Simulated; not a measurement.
Here is a calculation.

input

```
crystal:
  lattice:
    - [2.724911084, 0.0, 0.0]
    - [-1.362455542, 2.3598422218, 0.0]
    - [0.0, 0.0, 4.3306976446]
  atoms:
    - { symbol: Ir, position: [0.0, 0.0, 0.5] }
    - { symbol: Ru, position: [0.6666666667, 0.3333333333, 0.0] }
hamiltonian:
  xc: { exchange: pbe, correlation: pbe, exx: { coeff: 0.25, omega: 0.3 } }
  pseudopotentials: { kind: paw }
kpoints:
  mp_grid: { grid: [6, 6, 3] }
scf:
  occupations: { method: fermi_dirac, width: 0.05 }
output:
  forces: true
  stress: true
  eigenvalues: true
relax:
  f_tol: 0.01
  max_steps: 40
  cell: { stress_tol: 0.05 }
```

Problem. Estimate the space group after relaxing (to 0.05 Å).

Solution. P-6m2 (No. 187).

Problem. What does it give for the relaxed volume?

Solution. 13.68 Å³/atom.

Problem. What does it give for the relaxed cell?

Solution. a = 2.732 Å, b = 2.732 Å, c = 4.234 Å, α = 90.00°, β = 90.00°, γ = 120.00°.

The path:
```tsv
step	energy change (eV)	largest force (eV/Å)	volume (Å³)
1	0.0000	0.0000	27.85
2	-0.0175	0.0000	27.39
3	-0.0199	0.0000	27.28
4	-0.0203	0.0000	27.34
5	-0.0203	0.0000	27.37
6	-0.0200	0.0000	27.37
```

Caveat: the k mesh is coarse (spacing up to 0.48 Å⁻¹), so the values aren't converged, least of all with exact exchange; the plane-wave basis is chosen anew once the cell has moved, so the energies of steps on either side of that aren't comparable; the PAW data sets come from PBE, with cores solved anew for the run's functional, which leaves a small shift of forces and pressure. The run has no spin-orbit coupling, so splittings on Ir are missing.

Time and hardware: the HSE03 cell relaxation behind this (2 atoms in its input) needed 53 s of wall time on one NVIDIA H100 GPU, with 2 threads of AMD EPYC 7R13 (Zen 3). The host was shared with other jobs. The program was a development build.
